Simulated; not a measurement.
# C₆H₁₆Cl₂N₂Zr: a spread of methods and bases

How do the results and run time of C₆H₁₆Cl₂N₂Zr respond when the settings are drawn wide?

Program: an electronic-structure code, Gaussian basis. Level of theory: the settings change from run to run. These are calculated values, not measurements.

## 1. The relaxed structure

An earlier PBE0-D4 in a triple-zeta def2 set relaxation fixed the geometry. Zr takes a core potential in def2 sets; no spin-orbit term is included.

SMILES `CC(C)[NH][Zr]([Cl])([Cl])[NH]C(C)C`, 27 atoms, charge 0, spin multiplicity 1.

Atoms are counted from 1 here; the program's logs count them from 0.

Bond lengths: C1–C2 1.516 Å, C1–H12 1.093 Å, C1–H13 1.092 Å, C1–H14 1.092 Å, C2–C3 1.523 Å, C2–N4 1.455 Å, C2–H15 1.100 Å, C3–H16 1.093 Å, C3–H17 1.093 Å, C3–H18 1.093 Å, N4–Zr5 2.008 Å, N4–H19 1.020 Å, Zr5–Cl6 2.378 Å, Zr5–Cl7 2.370 Å, Zr5–N8 2.005 Å, N8–C9 1.454 Å, N8–H20 1.017 Å, C9–C10 1.518 Å and more. Angles: C2–C1–H12 110.9°, C2–C1–H13 111.2°, C2–C1–H14 110.1°, H12–C1–H13 108.0°, H12–C1–H14 108.1°, H13–C1–H14 108.3°, C1–C2–C3 111.3°, C1–C2–N4 111.0°, C1–C2–H15 107.5°, C3–C2–N4 111.0°, C3–C2–H15 107.9°, N4–C2–H15 108.0°, C2–C3–H16 111.1°, C2–C3–H17 110.3°, C2–C3–H18 111.0°, H16–C3–H17 107.9°, H16–C3–H18 108.0°, H17–C3–H18 108.4° and more.

## 2. RPA/STO-3G

This run has a grid of angular degree 47.

in.yaml reads:

```yaml
crystal:
  periodic: [false, false, false]
  atoms:
    - {symbol: C, position_ang: [-0.676813, -2.157649, -0.266651]}
    - {symbol: C, position_ang: [-1.953631, -1.579006, 0.310664]}
    - {symbol: C, position_ang: [-1.985431, -1.715700, 1.827040]}
    - {symbol: N, position_ang: [-2.125007, -0.190844, -0.090551]}
    - {symbol: Zr, position_ang: [-1.194795, 1.330345, -1.013305]}
    - {symbol: Cl, position_ang: [-1.541486, 3.260662, 0.331764]}
    - {symbol: Cl, position_ang: [-2.129473, 1.569445, -3.177780]}
    - {symbol: N, position_ang: [0.723573, 0.819024, -1.295366]}
    - {symbol: C, position_ang: [1.886543, 0.735582, -0.425903]}
    - {symbol: C, position_ang: [1.497192, 1.113759, 0.992229]}
    - {symbol: C, position_ang: [3.023346, 1.607459, -0.936485]}
    - {symbol: H, position_ang: [0.200248, -1.637400, 0.125869]}
    - {symbol: H, position_ang: [-0.661874, -2.071906, -1.355272]}
    - {symbol: H, position_ang: [-0.590829, -3.214233, -0.005010]}
    - {symbol: H, position_ang: [-2.794056, -2.158062, -0.099089]}
    - {symbol: H, position_ang: [-2.911333, -1.307547, 2.240092]}
    - {symbol: H, position_ang: [-1.149286, -1.172170, 2.275348]}
    - {symbol: H, position_ang: [-1.916470, -2.764692, 2.126513]}
    - {symbol: H, position_ang: [-3.038371, 0.135023, 0.227225]}
    - {symbol: H, position_ang: [0.967784, 0.581430, -2.253448]}
    - {symbol: H, position_ang: [2.235730, -0.308318, -0.413974]}
    - {symbol: H, position_ang: [0.677034, 0.489259, 1.360920]}
    - {symbol: H, position_ang: [2.341258, 0.984578, 1.671935]}
    - {symbol: H, position_ang: [1.181583, 2.159842, 1.043223]}
    - {symbol: H, position_ang: [2.721350, 2.657928, -0.941678]}
    - {symbol: H, position_ang: [3.305258, 1.329587, -1.955336]}
    - {symbol: H, position_ang: [3.907958, 1.503600, -0.302976]}
basis:
  gaussian: {orbitals: STO-3G, final_grid: {core_spheres: 20, valence_spheres: 16, degree: 47}}
hamiltonian: {xc: {name: r2SCAN}}
correlation: {method: rpa}
```

Launch:

```console
$ dft run in.yaml --threads 11 --pin off --events-out ev --progress --plain --max-ram 174080MiB --backend cpu
```

The program printed:

```text
Functional definition: r2SCAN
  name "r2SCAN"
  cite "Furness, Kaplan, Ning, Perdew & Sun, J. Phys. Chem. Lett. 11, 8208 (2020) doi:10.1021/acs.jpclett.0c02405"
  cite "Furness, Kaplan, Ning, Perdew & Sun, J. Phys. Chem. Lett. 11, 9248 (2020) doi:10.1021/acs.jpclett.0c03077"
  parent r2scan
  parameter k0 = 0.174
  parameter k1 = 0.065
  parameter a1 = 4.9479
  exchange = r2scan_x(k0 = k0, k1 = k1, a1 = a1)
  correlation = r2scan_c
1336 factors; integrals over basis functions are off by at most 4.5e-5 eV
mean field evaluation 1: about -129497.5602 eV, gradient 2.6e1 eV
mean field evaluation 2: about -129497.3285 eV, gradient 2.5e1 eV
mean field evaluation 4: about -129499.1935 eV, gradient 8.2e0 eV
mean field evaluation 8: about -129499.4321 eV, gradient 1.9e-1 eV
mean field evaluation 16: about -129499.4323 eV, gradient 9.9e-6 eV
mean field -129499.43226417 eV, -4759.0163578402 hartree, gradient 9.9e-6 eV, S^2 0.000000; 0 other end points of the search recorded, 0 dependent functions left out
32 core orbitals not correlated: weight in the atoms' cores, before any rotation towards them, 0.999 or more for the frozen orbitals, at most 0.000 for the correlated occupied ones
reference -129362.33175794 eV, -4753.9780071664 hartree; 38, 38 occupied and 31, 31 virtual orbitals, 1336 factors
Total energy: -129389.15939999 eV, -4754.9639048274 hartree
```

Run time: 4.3 s. Hardware: 11 threads of AMD EPYC 7R13, shared host.

## 3. BLYP/cc-pVTZ-DK

Set apart from the defaults: atoms shaken by 0.03 Å, a point charge of 2.00 e beside it, D3(BJ) dispersion, high accuracy.

in.yaml reads:

```yaml
crystal:
  periodic: [false, false, false]
  atoms:
    - {symbol: C, position_ang: [-0.677932, -2.159654, -0.319033]}
    - {symbol: C, position_ang: [-1.952719, -1.578261, 0.279629]}
    - {symbol: C, position_ang: [-1.987535, -1.732439, 1.838205]}
    - {symbol: N, position_ang: [-2.111368, -0.171493, -0.072024]}
    - {symbol: Zr, position_ang: [-1.205623, 1.350504, -0.943743]}
    - {symbol: Cl, position_ang: [-1.544676, 3.235042, 0.370961]}
    - {symbol: Cl, position_ang: [-2.119019, 1.564851, -3.207716]}
    - {symbol: N, position_ang: [0.697292, 0.817008, -1.305209]}
    - {symbol: C, position_ang: [1.952967, 0.742665, -0.400389]}
    - {symbol: C, position_ang: [1.522346, 1.070788, 0.996019]}
    - {symbol: C, position_ang: [3.006399, 1.573832, -0.937018]}
    - {symbol: H, position_ang: [0.190652, -1.647133, 0.101308]}
    - {symbol: H, position_ang: [-0.653219, -2.061268, -1.397681]}
    - {symbol: H, position_ang: [-0.618919, -3.142548, 0.018298]}
    - {symbol: H, position_ang: [-2.813097, -2.157474, -0.097631]}
    - {symbol: H, position_ang: [-2.873908, -1.302635, 2.218395]}
    - {symbol: H, position_ang: [-1.175012, -1.164798, 2.335037]}
    - {symbol: H, position_ang: [-1.880022, -2.809095, 2.148622]}
    - {symbol: H, position_ang: [-3.007287, 0.177141, 0.243635]}
    - {symbol: H, position_ang: [0.973568, 0.580946, -2.244481]}
    - {symbol: H, position_ang: [2.237433, -0.292109, -0.402738]}
    - {symbol: H, position_ang: [0.673431, 0.499297, 1.313084]}
    - {symbol: H, position_ang: [2.377661, 0.954113, 1.685755]}
    - {symbol: H, position_ang: [1.176470, 2.140736, 1.075005]}
    - {symbol: H, position_ang: [2.736540, 2.666633, -0.944584]}
    - {symbol: H, position_ang: [3.346601, 1.361359, -1.912022]}
    - {symbol: H, position_ang: [3.908114, 1.503861, -0.244919]}
basis:
  gaussian: {orbitals: cc-pVTZ-DK, point_charges: [{charge: 2.00, position_ang: [7.641, 0.542, -0.586]}]}
hamiltonian: {xc: {name: BLYP}, dispersion: d3bj}
accuracy: high
```

Launch:

```console
$ dft run in.yaml --threads 11 --pin off --events-out ev --progress --plain --max-ram 174080MiB --backend cuda --devices 0, --max-vram 75GiB
```

The program printed (excerpt; [...] marks lines left out):

```text
Functional definition: BLYP
  name "BLYP"
  cite "Becke, Phys. Rev. A 38, 3098 (1988) doi:10.1103/PhysRevA.38.3098"
  cite "Lee, Yang & Parr, Phys. Rev. B 37, 785 (1988) doi:10.1103/PhysRevB.37.785"
[...]
11155 factors; integrals over basis functions are off by at most 9.4e-8 eV
[...]
mean field -132515.69977170 eV, -4869.8621442425 hartree, gradient 2.4e-8 eV, S^2 0.000000; 0 other end points of the search recorded, 0 dependent functions left out
reference -132515.69986570 eV, -4869.8621476971 hartree; 70, 70 occupied and 539, 539 virtual orbitals, 11155 factors
Total energy: -132517.49659158 eV, -4869.9281761553 hartree
Relativity: scalar
```

It took 24 s on 1 × H100 with 11 threads of AMD EPYC 7R13, shared host; peak host memory 3.1 GiB.

## 4. B3LYP/def2-TZVP

This run has charge +1, multiplicity 2, D3(BJ) with three-body dispersion.

in.yaml reads:

```yaml
crystal:
  periodic: [false, false, false]
  atoms:
    - {symbol: C, position_ang: [-0.676813, -2.157649, -0.266651]}
    - {symbol: C, position_ang: [-1.953631, -1.579006, 0.310664]}
    - {symbol: C, position_ang: [-1.985431, -1.715700, 1.827040]}
    - {symbol: N, position_ang: [-2.125007, -0.190844, -0.090551]}
    - {symbol: Zr, position_ang: [-1.194795, 1.330345, -1.013305]}
    - {symbol: Cl, position_ang: [-1.541486, 3.260662, 0.331764]}
    - {symbol: Cl, position_ang: [-2.129473, 1.569445, -3.177780]}
    - {symbol: N, position_ang: [0.723573, 0.819024, -1.295366]}
    - {symbol: C, position_ang: [1.886543, 0.735582, -0.425903]}
    - {symbol: C, position_ang: [1.497192, 1.113759, 0.992229]}
    - {symbol: C, position_ang: [3.023346, 1.607459, -0.936485]}
    - {symbol: H, position_ang: [0.200248, -1.637400, 0.125869]}
    - {symbol: H, position_ang: [-0.661874, -2.071906, -1.355272]}
    - {symbol: H, position_ang: [-0.590829, -3.214233, -0.005010]}
    - {symbol: H, position_ang: [-2.794056, -2.158062, -0.099089]}
    - {symbol: H, position_ang: [-2.911333, -1.307547, 2.240092]}
    - {symbol: H, position_ang: [-1.149286, -1.172170, 2.275348]}
    - {symbol: H, position_ang: [-1.916470, -2.764692, 2.126513]}
    - {symbol: H, position_ang: [-3.038371, 0.135023, 0.227225]}
    - {symbol: H, position_ang: [0.967784, 0.581430, -2.253448]}
    - {symbol: H, position_ang: [2.235730, -0.308318, -0.413974]}
    - {symbol: H, position_ang: [0.677034, 0.489259, 1.360920]}
    - {symbol: H, position_ang: [2.341258, 0.984578, 1.671935]}
    - {symbol: H, position_ang: [1.181583, 2.159842, 1.043223]}
    - {symbol: H, position_ang: [2.721350, 2.657928, -0.941678]}
    - {symbol: H, position_ang: [3.305258, 1.329587, -1.955336]}
    - {symbol: H, position_ang: [3.907958, 1.503600, -0.302976]}
basis:
  gaussian: {orbitals: def2-TZVP}
total_charge: 1
magnetization: {spin_polarized: true, initial_magnetization: 1}
hamiltonian: {xc: {name: B3LYP}, dispersion: d3bjatm}
```

Same command.

The program printed (excerpt; [...] marks lines left out):

```text
Functional definition: B3LYP
  name "B3LYP"
  cite "Stephens, Devlin, Chabalowski & Frisch, J. Phys. Chem. 98, 11623 (1994) doi:10.1021/j100096a001"
  cite "Becke, Phys. Rev. A 38, 3098 (1988) doi:10.1103/PhysRevA.38.3098"
  cite "Lee, Yang & Parr, Phys. Rev. B 37, 785 (1988) doi:10.1103/PhysRevB.37.785"
  cite "Vosko, Wilk & Nusair, Can. J. Phys. 58, 1200 (1980) doi:10.1139/p80-159"
[...]
2975 factors; their error is unknown
[...]
mean field -35793.45815271 eV, -1315.3853254348 hartree, gradient 3.2e-5 eV, S^2 0.770239; 3 other end points of the search recorded, 0 dependent functions left out
reference -35793.45857951 eV, -1315.3853411194 hartree; 56, 55 occupied and 402, 403 virtual orbitals, 2975 factors
Total energy: -35794.94270284 eV, -1315.4398816458 hartree
```

It took 17 s on 1 × H100 with 11 threads of AMD EPYC 7R13, shared host.

⟨S²⟩ 0.770.

## 5. B3LYP5/def2-TZVPD

Changes to in.yaml since step 4:

```diff
@@ -31,5 +31,4 @@
 basis:
-  gaussian: {orbitals: def2-TZVP}
-total_charge: 1
-magnetization: {spin_polarized: true, initial_magnetization: 1}
-hamiltonian: {xc: {name: B3LYP}, dispersion: d3bjatm}
+  gaussian: {orbitals: def2-TZVPD}
+hamiltonian: {xc: {name: B3LYP5}}
+output: {forces: true}
```

The command is unchanged.

The program printed (excerpt; [...] marks lines left out):

```text
Functional definition: B3LYP5
  name "B3LYP5"
  cite "Stephens, Devlin, Chabalowski & Frisch, J. Phys. Chem. 98, 11623 (1994) doi:10.1021/j100096a001"
  cite "Becke, Phys. Rev. A 38, 3098 (1988) doi:10.1103/PhysRevA.38.3098"
  cite "Lee, Yang & Parr, Phys. Rev. B 37, 785 (1988) doi:10.1103/PhysRevB.37.785"
  cite "Vosko, Wilk & Nusair, Can. J. Phys. 58, 1200 (1980) doi:10.1139/p80-159"
[...]
3165 factors; their error is unknown
[...]
mean field -35790.71932165 eV, -1315.2846752498 hartree, gradient 2.0e-5 eV, S^2 0.000000; 0 other end points of the search recorded, 0 dependent functions left out
[...]
reference -35790.71978071 eV, -1315.2846921199 hartree; 56, 56 occupied and 516, 516 virtual orbitals, 3165 factors
Total energy: -35790.71978071 eV, -1315.2846921199 hartree
Atom 0 at    -0.676813    -2.157649    -0.266651 Å, force     0.193999    -0.134906    -0.093013 eV/Å
[...]
Atom 17 at    -1.916470    -2.764692     2.126513 Å, force    -0.005214     0.010721     0.014781 eV/Å
Atom 18 at    -3.038371     0.135023     0.227225 Å, force    -0.059937     0.029901     0.011414 eV/Å
Atom 19 at     0.967784     0.581430    -2.253448 Å, force     0.007830    -0.013057    -0.066403 eV/Å
Atom 20 at     2.235730    -0.308318    -0.413974 Å, force     0.007976     0.025903    -0.001753 eV/Å
Atom 21 at     0.677034     0.489259     1.360920 Å, force     0.055588     0.037317     0.013846 eV/Å
Atom 22 at     2.341258     0.984578     1.671935 Å, force    -0.011373     0.002719     0.005792 eV/Å
Atom 23 at     1.181583     2.159842     1.043223 Å, force     0.019482    -0.036409     0.024456 eV/Å
Atom 24 at     2.721350     2.657928    -0.941678 Å, force     0.030545    -0.008049    -0.009464 eV/Å
Atom 25 at     3.305258     1.329587    -1.955336 Å, force     0.010534     0.011022     0.008288 eV/Å
Atom 26 at     3.907958     1.503600    -0.302976 Å, force     0.004999     0.009676    -0.015397 eV/Å
Dipole moment:     0.445352    -0.664968     0.292653 e Å
```

Wall time 13 s (1 × H100 with 11 threads of AMD EPYC 7R13, shared host).

Largest force 0.358 eV/Å, dipole 4.09 D.

(Part 1 of 2 ends here.)
